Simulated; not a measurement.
# InP: a line through an energy map

Aim: follow the energy of InP (P6_3mc, No. 186; 4 atoms in the cell) along one coordinate, shift of P3 along [0 0 1], with the other held at volume per atom at fixed shape = 28.17 Å³.

Program: an electronic-structure code. Level of theory: DFT LDA, scalar-relativistic, plane waves, PAW. These are calculated values, not measurements.

16 further runs of the same task are left out: 16 set aside as unsound or not needed.

## 1. The structure to begin with

The structure is hexagonal, space group P6_3mc (No. 186). Conventional cell: a = 4.111 Å, b = 4.111 Å, c = 6.754 Å, α = 90.00°, β = 90.00°, γ = 120.00°. In (site symmetry 3m) is surrounded by 4 P at 2.52 to 2.53 Å. P (site symmetry 3m) has 4 In at 2.52 to 2.53 Å as nearest neighbours.

Coordinates:

```
In P
1.0
     4.11094    0.00000    0.00000
    -2.05547    3.56018    0.00000
     0.00000    0.00000    6.75437
In P
2 2
Direct
  0.66667 0.33333 0.50033
  0.33333 0.66667 0.00033
  0.66667 0.33333 0.87467
  0.33333 0.66667 0.37467
```

It goes back to an entry of the Materials Project, which need not be the stable form.

It is the result of an earlier relaxation at this level (volume 24.71 Å³/atom; gap on the mesh: 0.64 eV).

## 2. The scan

Atoms count from 1 in the order of the input.

The energy is mapped over a free internal coordinate and the cell.

The axes are (1) shift of P3 along [0 0 1], its symmetry partners moved as symmetry demands (measured in the relaxed cell): 7 values from −0.15 Å; (2) volume per atom at fixed shape: 7 values from 21.25 to 28.17 Å³.

Nothing else is relaxed (all other coordinates fixed). Energies count from the relaxed crystal. Points are written as (first, second).

## 3. Grid point (−0.15 Å, 28.17 Å³)

input.yaml

```yaml
crystal:
  lattice:
    - [4.2944884425, 0.0, 0.0]
    - [-2.1472442213, 3.7191360875, 0.0]
    - [0.0, 0.0, 7.0559418552]
  atoms:
    - { symbol: In, position: [0.6666666667, 0.3333333333, 0.5003281231] }
    - { symbol: In, position: [0.3333333333, 0.6666666667, 0.0003281231] }
    - { symbol: P, position: [0.6666666667, 0.3333333333, 0.8524650252] }
    - { symbol: P, position: [0.3333333333, 0.6666666667, 0.3524650252] }
basis:
  ecutwfc: 420
kpoints:
  mp_grid: { grid: [9, 9, 4] }
hamiltonian:
  xc: lda
  pseudopotentials: { kind: paw, paw: { folder: soft_1 } }
scf:
  occupations: { method: gaussian, width: 0.05 }
output:
  forces: true
  stress: true
  eigenvalues: true
  write_density: true
  write_potential: true
  elf: true
  volumetric_format: npy
```

Started as:

```bash
> dft run input.yaml --threads 1 --pin off --max-ram 2048MiB --backend cpu --events-out ev --progress --plain --runs-dir out
```

What it wrote, shortened:

```text
Warning: <dir> the record states the generating functional pbe (its physics header spells it `PBE`), which answers neither for hamiltonian.xc's functional nor for the lda family's — results may be inconsistent (PPs are generated against a specific XC)
[...]
Warning: RAYON_NUM_THREADS=1 ignored (pool sized by the plan → 1); use --threads N
[...]
Pseudopotentials: kind: paw
Pseudopotential: In, paw, valence charge 13, recommended cutoff 420 eV (normal), <dir>
Pseudopotential: P, paw, valence charge 5, recommended cutoff 420 eV (normal), <dir>
Functional definition: SPW92
[...]
Crystal: 4 atoms, lattice volume = 112.696 Å³
Basis set: ecut = 420 eV, 2213 PW (Γ)
Bands: 22, of which v1, the nominal top of the filled ones, is band 18 counted from 1 (17 counted from 0)
Symmetry: 12 space group operations
Space group: P63mc (ITA 186), of the structure as read, at distance tolerance 4.8e-5 Å
k-points: 36 of 324 (time reversal used)
[...]
SCF iter   1: F=—  HF=-12367.107845 eV  |F-HF|=—  |Δ(HF+E_count)|=         —  Δρ=2.82e-2  dr2=1.39e0  ethr=3.10e-3  ⟨swp⟩=6.9  Hψ=4134  notcnv=0
[...]
SCF iter   7: F=-12366.676969 eV  HF=-12366.676969 eV  |F-HF|=3.53e-8  |Δ(HF+E_count)|=   1.16e-6  Δρ=5.88e-6  dr2=6.06e-8  ethr=2.78e-10  ⟨swp⟩=14.0  Hψ=6762  notcnv=0
[...]
SCF converged after 7 iterations
Free energy (F): -12366.676969 eV
[...]
E sigma→0 (E₀):  -12366.676872 eV
Entropy (-TS):   -0.000194 eV (-0.049 meV/atom)
Fermi energy:    5.624814 eV
[...]
--- Forces (eV/Å), atoms counted from 1 ---
  atom   1  In    -0.00000000     0.00000000    -1.17627894
  atom   2  In     0.00000000    -0.00000000    -1.17627894
  atom   3  P     -0.00000000     0.00000000     1.17627526
  atom   4  P      0.00000000    -0.00000000     1.17627526
[...]
--- Stress (GPa, compression-positive) ---
       -7.706232      -0.000000      -0.000000
       -0.000000      -7.706232      -0.000000
       -0.000000      -0.000000      -3.675029
  P = ⅓ Tr σ = -6.3625 GPa (-63.625 kbar)
--- Band table (eV; the first three rows and the last of 36) ---
  k-point 0: bands = ["-8.7164", "-8.6578", "-8.5754", "-8.5754", "-8.5541", "-8.5541", "-8.5027", "-8.5027", "-8.4811", "-8.4811", "-5.4149", "-3.8847", "-0.3482", "4.6035", "4.6035", "4.9999", "5.3581", "5.6234", "5.6234", "6.6398", "9.2293", "9.2293"]
[...]
```

It took 8.3 s on 1 thread of AMD EPYC 7R43 (Zen 3), shared host; peak memory 0.4 GiB.

Density in a lattice plane of the grid's cell (edges 4.29 and 7.06 Å, at 0.333 of the third edge), which holds In and P.

Ten even steps from ' ' (0.02 e/Å³) to '@' (9.98 e/Å³):
```
                            
                            
                            
                            
                            
                            
                            
                ..::..      
              ..==****--    
              ::**@@%%==..  
              ..==****--    
                ..::..      
                            
                            
                            
                            
                            
                            
                            
                            
```
Columns run along the first of these edges and rows up along the second, over one cell in 14 and 20 even steps from the bottom left corner. Atoms in the plane (fractional): In at (0.67, 0.50), P at (0.67, 0.85).

ELF in the same plane.

Ten even steps from ' ' (0.00) to '@' (0.87):
```
==::::::--++%%@@%%##%%@@@@##
**--::::==##@@@@++..::##@@%%
**--..::==##@@@@::    ++@@%%
++::....--**%%%%++::--##%%%%
--..    ::==##%%@@@@@@@@%%**
::      ..::++##%%%%%%%%**==
..        ::--------------::
....    ..::::::::::::::::::
::::....::::::::..    ..::::
----====--::::::        ::::
==******++--::::..    ..::::
**########++--::::::::::::--
**########++==::::::::::::==
++********++--::::::::::::--
--==++++==--::............::
::------::..              ..
..::::::::..                
..::::::::..................
::::::::::::--====++====--::
--::::::::--**##%%%%%%%%##++
```
Columns run along the first of these edges and rows up along the second, over one cell in 14 and 20 even steps from the bottom left corner. Atoms in the plane (fractional): In at (0.67, 0.50), P at (0.67, 0.85).

Both are smooth fields of the valence electrons: close to the nuclei they are not physical.

Maxima of ELF outside the ion cores: 0.90 on the P–In line, 0.9 Å from P; 0.88 in the shell around P, 0.7 Å from P.

On the map this point reads 127 meV/atom.

## 4. Variant: xc r2scan

Edit input.yaml of step 3 so:

```diff
@@ -15,3 +15,3 @@
 hamiltonian:
-  xc: lda
+  xc: r2scan
   pseudopotentials: { kind: paw, paw: { folder: soft_1 } }
@@ -21,7 +21,3 @@
   forces: true
+  eigenvalues: true
   stress: true
-  eigenvalues: true
-  write_density: true
-  write_potential: true
-  elf: true
-  volumetric_format: npy
```

Started as:

```bash
> dft run input.yaml --threads 1 --pin off --max-ram 2048MiB --backend cpu --events-out ev --progress --plain --runs-dir out
```

What it wrote, shortened:

```text
Warning: basis.ecutwfc = 420 eV is below the records' recommended 500 eV, and the density's cutoff is lower with it unless basis.ecutrho_ratio is high enough to keep the records' density cutoff: compare with a run at a higher cutoff
Warning: RAYON_NUM_THREADS=1 ignored (pool sized by the plan → 1); use --threads N
[...]
Pseudopotentials: kind: paw
Pseudopotential: In, paw, valence charge 13, recommended cutoff 500 eV (meta_gga), <dir>
Pseudopotential: P, paw, valence charge 5, recommended cutoff 500 eV (meta_gga), <dir>
Functional definition: r2SCAN
[...]
Crystal: 4 atoms, lattice volume = 112.696 Å³
Basis set: ecut = 420 eV, 2213 PW (Γ), exchange–correlation on 120×120×192 points (64 copies of the dense FFT grid, shifted against one another)
Bands: 22, of which v1, the nominal top of the filled ones, is band 18 counted from 1 (17 counted from 0)
Symmetry: 12 space group operations
Space group: P63mc (ITA 186), of the structure as read, at distance tolerance 4.8e-5 Å
k-points: 36 of 324 (time reversal used)
[...]
SCF iter   1: F=—  HF=-12743.389170 eV  |F-HF|=—  |Δ(HF+E_count)|=         —  Δρ=3.26e-2  dr2=1.56e0  dr2_τ=3.40e-2  ethr=3.10e-3  ⟨swp⟩=6.7  Hψ=4190  notcnv=0
[...]
SCF iter   8: F=-12743.235292 eV  HF=-12743.235292 eV  |F-HF|=1.39e-9  |Δ(HF+E_count)|=   3.44e-8  Δρ=1.33e-6  dr2=2.78e-9  dr2_τ=1.06e-10  ethr=2.78e-10  ⟨swp⟩=6.7  Hψ=3632  notcnv=0
[...]
SCF converged after 8 iterations
Free energy (F): -12743.235292 eV
[...]
E sigma→0 (E₀):  -12743.235292 eV
Fermi energy:    5.890893 eV
[...]
--- Forces (eV/Å), atoms counted from 1 ---
  atom   1  In    -0.00000000     0.00000000    -1.25061132
  atom   2  In     0.00000000    -0.00000000    -1.25061132
  atom   3  P     -0.00000000    -0.00000000     1.25062882
  atom   4  P      0.00000000     0.00000000     1.25062882
[...]
--- Stress (GPa, compression-positive) ---
       -6.022519      -0.000000      -0.000000
       -0.000000      -6.022519      -0.000000
       -0.000000      -0.000000      -1.435475
  P = ⅓ Tr σ = -4.4935 GPa (-44.935 kbar)
--- Band table (eV; the first three rows and the last of 36) ---
[... band rows left out ...]
[...]
```

It took 13 s on 1 thread of AMD EPYC 7R43 (Zen 3), shared host; peak memory 0.55 GiB.

| run | ending | energy change | pressure (GPa) | gap (eV) | force (eV/Å) | cycles | time |
| --- | --- | --- | --- | --- | --- | --- | --- |
| step 3 | converged | - | -6.4 | 0.00 | 1.18 | 7 | 8.3 s |
| variant | converged | not comparable | -4.5 | 0.38 | 1.25 | 8 | 13 s |

A change of functional puts the total energy on another scale; the pressure goes from -6.4 to -4.5 GPa, a gap of 0.38 eV opens on the mesh and the largest force goes from 1.18 to 1.25 eV/Å. The cutoff is under what these potentials recommend, as the log warns, so basis error is mixed in.

## 5. Grid point (−0.10 Å, 28.17 Å³)

Edit input.yaml of step 3 so:

```diff
@@ -8,4 +8,4 @@
     - { symbol: In, position: [0.3333333333, 0.6666666667, 0.0003281231] }
-    - { symbol: P, position: [0.6666666667, 0.3333333333, 0.8524650252] }
-    - { symbol: P, position: [0.3333333333, 0.6666666667, 0.3524650252] }
+    - { symbol: P, position: [0.6666666667, 0.3333333333, 0.8598676424] }
+    - { symbol: P, position: [0.3333333333, 0.6666666667, 0.3598676424] }
 basis:
```

Started as:

```bash
> dft run input.yaml --threads 1 --pin off --max-ram 2048MiB --backend cpu --events-out ev --progress --plain --runs-dir out
```

What it wrote, shortened:

```text
[...]
SCF converged after 7 iterations
Free energy (F): -12366.776025 eV
[...]
E sigma→0 (E₀):  -12366.775932 eV
Entropy (-TS):   -0.000185 eV (-0.046 meV/atom)
Fermi energy:    5.574065 eV
[...]
--- Forces (eV/Å), atoms counted from 1 ---
  atom   1  In    -0.00000000     0.00000000    -0.73130829
  atom   2  In     0.00000000    -0.00000000    -0.73130829
  atom   3  P     -0.00000000     0.00000000     0.73131278
  atom   4  P      0.00000000    -0.00000000     0.73131278
[...]
--- Stress (GPa, compression-positive) ---
       -7.430812      -0.000000      -0.000000
       -0.000000      -7.430812      -0.000000
       -0.000000      -0.000000      -5.056458
  P = ⅓ Tr σ = -6.6394 GPa (-66.394 kbar)
--- Band table (eV; the first three rows and the last of 36) ---
  k-point 0: bands = ["-8.6757", "-8.6096", "-8.5609", "-8.5609", "-8.5420", "-8.5420", "-8.4824", "-8.4824", "-8.4597", "-8.4597", "-5.4176", "-3.9253", "-0.1946", "4.5967", "4.5967", "5.1291", "5.3600", "5.5734", "5.5734", "6.5261", "9.2474", "9.2474"]
[...]
```

Run time: 8.8 s. Hardware: 1 thread of AMD EPYC 7R43 (Zen 3), shared host; peak memory 0.4 GiB.

Density in a lattice plane of the grid's cell (edges 4.29 and 7.06 Å, at 0.333 of the third edge), which holds In and P.

Ten even steps from '0' (0.02 e/Å³) to '9' (9.98 e/Å³):
```
00000000000000
00000000000000
00000000000000
00000000000000
00000000000000
00000000000000
00000000000000
00000000121000
00000001466300
00000002698410
00000001466300
00000000121000
00000000000000
00000000000000
00000000000000
00000000000000
00000000000000
00000000000000
00000000000000
00000000000000
```
Columns run along the first of these edges and rows up along the second, over one cell in 14 and 20 even steps from the bottom left corner. Atoms in the plane (fractional): In at (0.67, 0.50), P at (0.67, 0.86).

ELF in the same plane.

Values, 12 rows by 8 columns:
```
0.51 0.22 0.27 0.68 0.86 0.25 0.52 0.85
0.54 0.17 0.25 0.68 0.76 0.03 0.18 0.80
0.31 0.06 0.10 0.46 0.78 0.88 0.86 0.70
0.13 0.02 0.04 0.21 0.39 0.39 0.39 0.36
0.19 0.10 0.12 0.21 0.26 0.13 0.18 0.24
0.30 0.40 0.39 0.25 0.20 0.01 0.02 0.25
0.51 0.65 0.64 0.39 0.24 0.14 0.19 0.23
0.54 0.62 0.61 0.46 0.25 0.23 0.23 0.29
0.31 0.45 0.42 0.25 0.11 0.09 0.09 0.13
0.13 0.23 0.21 0.10 0.03 0.02 0.02 0.04
0.19 0.22 0.21 0.18 0.21 0.26 0.25 0.19
0.30 0.22 0.23 0.41 0.72 0.72 0.73 0.65
```
Columns run along the first of these edges and rows up along the second, over one cell in 8 and 12 even steps from the bottom left corner. Atoms in the plane (fractional): In at (0.67, 0.50), P at (0.67, 0.86).

Both are smooth fields of the valence electrons: close to the nuclei they are not physical.

The highest ELF values outside the cores: 0.90 on the P–In line, 0.9 Å from P; 0.88 in the shell around P, 0.8 Å from P.

That is 103 meV/atom from the zero.

## 6. The run at (−0.05 Å, 28.17 Å³)

Edit input.yaml of step 5 so:

```diff
@@ -8,4 +8,4 @@
     - { symbol: In, position: [0.3333333333, 0.6666666667, 0.0003281231] }
-    - { symbol: P, position: [0.6666666667, 0.3333333333, 0.8598676424] }
-    - { symbol: P, position: [0.3333333333, 0.6666666667, 0.3598676424] }
+    - { symbol: P, position: [0.6666666667, 0.3333333333, 0.8672702597] }
+    - { symbol: P, position: [0.3333333333, 0.6666666667, 0.3672702597] }
 basis:
```

Started as:

```bash
> dft run input.yaml --threads 1 --pin off --max-ram 2048MiB --backend cpu --events-out ev --progress --plain --runs-dir out
```

What it wrote, shortened:

```text
Warning: <dir> the record states the generating functional pbe (its physics header spells it `PBE`), which answers neither for hamiltonian.xc's functional nor for the lda family's — results may be inconsistent (PPs are generated against a specific XC)
[...]
Warning: RAYON_NUM_THREADS=1 ignored (pool sized by the plan → 1); use --threads N
[...]
Pseudopotentials: kind: paw
Pseudopotential: In, paw, valence charge 13, recommended cutoff 420 eV (normal), <dir>
Pseudopotential: P, paw, valence charge 5, recommended cutoff 420 eV (normal), <dir>
Functional definition: SPW92
[...]
Crystal: 4 atoms, lattice volume = 112.696 Å³
Basis set: ecut = 420 eV, 2213 PW (Γ)
Bands: 22, of which v1, the nominal top of the filled ones, is band 18 counted from 1 (17 counted from 0)
Symmetry: 12 space group operations
Space group: P63mc (ITA 186), of the structure as read, at distance tolerance 4.8e-5 Å
k-points: 36 of 324 (time reversal used)
[...]
SCF iter   1: F=—  HF=-12367.247639 eV  |F-HF|=—  |Δ(HF+E_count)|=         —  Δρ=2.80e-2  dr2=1.35e0  ethr=3.10e-3  ⟨swp⟩=6.8  Hψ=4190  notcnv=0
[...]
SCF iter   8: F=-12366.831948 eV  HF=-12366.831948 eV  |F-HF|=8.51e-10  |Δ(HF+E_count)|=   4.38e-8  Δρ=1.17e-6  dr2=2.39e-9  ethr=1.75e-10  ⟨swp⟩=7.3  Hψ=4929  notcnv=0
[...]
SCF converged after 8 iterations
Free energy (F): -12366.831948 eV
[...]
E sigma→0 (E₀):  -12366.831858 eV
Entropy (-TS):   -0.000180 eV (-0.045 meV/atom)
Fermi energy:    5.521461 eV
[...]
--- Forces (eV/Å), atoms counted from 1 ---
  atom   1  In    -0.00000000    -0.00000000    -0.34926244
  atom   2  In     0.00000000    -0.00000000    -0.34926244
  atom   3  P     -0.00000000    -0.00000000     0.34925540
  atom   4  P      0.00000000     0.00000000     0.34925540
[...]
--- Stress (GPa, compression-positive) ---
       -7.121883       0.000000      -0.000000
       -0.000000      -7.121883      -0.000000
       -0.000000      -0.000000      -6.091523
  P = ⅓ Tr σ = -6.7784 GPa (-67.784 kbar)
--- Band table (eV; the first three rows and the last of 36) ---
  k-point 0: bands = ["-8.6497", "-8.5778", "-8.5548", "-8.5548", "-8.5379", "-8.5379", "-8.4703", "-8.4703", "-8.4472", "-8.4472", "-5.4203", "-3.9690", "-0.0363", "4.5870", "4.5870", "5.2468", "5.3715", "5.5211", "5.5211", "6.4116", "9.2639", "9.2639"]
[...]
```

It took 9.6 s on 1 thread of AMD EPYC 7R43 (Zen 3), shared host; peak memory 0.39 GiB.

On the map this point reads 89 meV/atom.

## 7. Point (0.00 Å, 28.17 Å³)

Edit input.yaml of step 6 so:

```diff
@@ -8,4 +8,4 @@
     - { symbol: In, position: [0.3333333333, 0.6666666667, 0.0003281231] }
-    - { symbol: P, position: [0.6666666667, 0.3333333333, 0.8672702597] }
-    - { symbol: P, position: [0.3333333333, 0.6666666667, 0.3672702597] }
+    - { symbol: P, position: [0.6666666667, 0.3333333333, 0.8746728769] }
+    - { symbol: P, position: [0.3333333333, 0.6666666667, 0.3746728769] }
 basis:
@@ -23,5 +23 @@
   eigenvalues: true
-  write_density: true
-  write_potential: true
-  elf: true
-  volumetric_format: npy
```

Started as:

```bash
> dft run input.yaml --threads 1 --pin off --max-ram 2048MiB --backend cpu --events-out ev --progress --plain --runs-dir out
```

What it wrote, shortened:

```text
Warning: <dir> the record states the generating functional pbe (its physics header spells it `PBE`), which answers neither for hamiltonian.xc's functional nor for the lda family's — results may be inconsistent (PPs are generated against a specific XC)
[...]
Warning: RAYON_NUM_THREADS=1 ignored (pool sized by the plan → 1); use --threads N
[...]
Pseudopotentials: kind: paw
Pseudopotential: In, paw, valence charge 13, recommended cutoff 420 eV (normal), <dir>
Pseudopotential: P, paw, valence charge 5, recommended cutoff 420 eV (normal), <dir>
Functional definition: SPW92
[...]
Crystal: 4 atoms, lattice volume = 112.696 Å³
Basis set: ecut = 420 eV, 2213 PW (Γ)
Bands: 22, of which v1, the nominal top of the filled ones, is band 18 counted from 1 (17 counted from 0)
Symmetry: 12 space group operations
Space group: P63mc (ITA 186), of the structure as read, at distance tolerance 4.8e-5 Å
k-points: 36 of 324 (time reversal used)
[...]
SCF iter   1: F=—  HF=-12367.265474 eV  |F-HF|=—  |Δ(HF+E_count)|=         —  Δρ=2.80e-2  dr2=1.34e0  ethr=3.10e-3  ⟨swp⟩=6.7  Hψ=4233  notcnv=0
[...]
SCF iter   8: F=-12366.850966 eV  HF=-12366.850966 eV  |F-HF|=8.59e-10  |Δ(HF+E_count)|=   4.70e-8  Δρ=1.18e-6  dr2=2.45e-9  ethr=1.81e-10  ⟨swp⟩=2.7  Hψ=2650  notcnv=0
[...]
SCF converged after 8 iterations
Free energy (F): -12366.850966 eV
[...]
E sigma→0 (E₀):  -12366.850861 eV
Entropy (-TS):   -0.000210 eV (-0.053 meV/atom)
Fermi energy:    5.471820 eV
[...]
--- Forces (eV/Å), atoms counted from 1 ---
  atom   1  In    -0.00000000     0.00000000    -0.02432937
  atom   2  In     0.00000000     0.00000000    -0.02432937
  atom   3  P     -0.00000000     0.00000000     0.02432557
  atom   4  P      0.00000000     0.00000000     0.02432557
[...]
--- Stress (GPa, compression-positive) ---
       -6.789370      -0.000000      -0.000000
       -0.000000      -6.789370      -0.000000
       -0.000000      -0.000000      -6.835669
  P = ⅓ Tr σ = -6.8048 GPa (-68.048 kbar)
--- Band table (eV; the first three rows and the last of 36) ---
  k-point 0: bands = ["-8.6369", "-8.5609", "-8.5566", "-8.5566", "-8.5412", "-8.5412", "-8.4661", "-8.4661", "-8.4430", "-8.4430", "-5.4228", "-4.0143", "0.1243", "4.5750", "4.5750", "5.3188", "5.4242", "5.4678", "5.4678", "6.2968", "9.2785", "9.2785"]
[...]
```

It took 8.1 s on 1 thread of AMD EPYC 7R43 (Zen 3), shared host; peak memory 0.36 GiB.

On the map this point reads 84 meV/atom.

## 8. Grid point (0.05 Å, 28.17 Å³)

Edit input.yaml of step 7 so:

```diff
@@ -8,4 +8,4 @@
     - { symbol: In, position: [0.3333333333, 0.6666666667, 0.0003281231] }
-    - { symbol: P, position: [0.6666666667, 0.3333333333, 0.8746728769] }
-    - { symbol: P, position: [0.3333333333, 0.6666666667, 0.3746728769] }
+    - { symbol: P, position: [0.6666666667, 0.3333333333, 0.8820754941] }
+    - { symbol: P, position: [0.3333333333, 0.6666666667, 0.3820754941] }
 basis:
```

Started as:

```bash
> dft run input.yaml --threads 1 --pin off --max-ram 2048MiB --backend cpu --events-out ev --progress --plain --runs-dir out
```

What it wrote, shortened:

```text
[...]
SCF converged after 8 iterations
Free energy (F): -12366.839159 eV
[...]
E sigma→0 (E₀):  -12366.839118 eV
Entropy (-TS):   -0.000083 eV (-0.021 meV/atom)
Fermi energy:    5.474467 eV
[...]
--- Forces (eV/Å), atoms counted from 1 ---
  atom   1  In    -0.00000000     0.00000000     0.24259687
  atom   2  In     0.00000000    -0.00000000     0.24259687
  atom   3  P     -0.00000000     0.00000000    -0.24259507
  atom   4  P      0.00000000    -0.00000000    -0.24259507
[...]
--- Stress (GPa, compression-positive) ---
       -6.445784      -0.000000      -0.000000
       -0.000000      -6.445784      -0.000000
       -0.000000      -0.000000      -7.334347
  P = ⅓ Tr σ = -6.7420 GPa (-67.420 kbar)
--- Band table (eV; the first three rows and the last of 36) ---
  k-point 0: bands = ["-8.6359", "-8.5650", "-8.5650", "-8.5573", "-8.5510", "-8.5510", "-8.4691", "-8.4691", "-8.4461", "-8.4461", "-5.4249", "-4.0596", "0.2846", "4.5616", "4.5616", "5.3391", "5.4148", "5.4148", "5.5204", "6.1822", "9.2912", "9.2912"]
[...]
```

Wall time 7.4 s (1 thread of AMD EPYC 7R43 (Zen 3), shared host); peak memory 0.39 GiB.

Energy on the map's scale: 87 meV/atom.

[end of part 1 of 2]
